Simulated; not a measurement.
## ZrO2: the effect of functional

The system is ZrO2.

```xyz
12
Lattice="6.6350 -1.9928 0.0000 6.6350 1.9928 0.0000 -2.0764 0.0000 6.7444" Properties=species:S:1:pos:R:3 pbc="T T T"
Zr   10.2928    0.0000    5.3162
Zr   10.2717    0.0000    1.4301
Zr    0.9219    0.0000    5.3142
Zr    0.9009    0.0000    1.4281
O    12.2341    0.0000    0.8221
O     3.0812    0.0000    5.3331
O    10.5184    0.0000    3.3415
O     8.0434    0.0000    5.7599
O     3.1503    0.0000    0.9845
O     0.6752    0.0000    3.4028
O     8.1124    0.0000    1.4113
O    -1.0404    0.0000    5.9223
```

The cell comes from a database or a generator and needn't be the stable form of this composition.

Alike in all runs:

```yaml
Program: an electronic-structure code
Task: band structure
Potentials_or_basis: built-in PAW
Cutoff: "420 eV (not typed: the program's choice for these potentials)"
k_mesh: 5 × 5 × 3
Occupations: fermi-dirac, width 0.05 eV
Spin: no spin polarisation
```

```tsv
functional	gap on the mesh (eV)	pressure (GPa)	largest force (eV/Å)
LDA	4.36	-5.9	0.11
PBE	4.45	2.5	0.09
PBEsol	4.39	-2.1	0.09
RPBE	4.49	5.7	0.14
revPBE	?	?	?
BLYP	4.48	7.0	0.18
```

Task: What does the run with functional revPBE give?

Result: gap on the mesh 4.48 eV; pressure 4.9 GPa; largest force 0.13 eV/Å.

Caveats: the PAW data sets come from PBE, with cores solved anew for the run's functional, which leaves a small shift of forces and pressure (some runs).

A k mesh can miss the band edges.

Wall time of the runs with 12 atoms in the input: PBE band structure, 14 s; RPBE band structure, 14 s; BLYP band structure, 14 s; PBEsol band structure, 14 s; LDA band structure, 22 s; revPBE band structure, 24 s. They ran on 4 threads of Arm Neoverse V2. Each time covers all that its run computed. The hosts were shared with other jobs. The program was a development build.
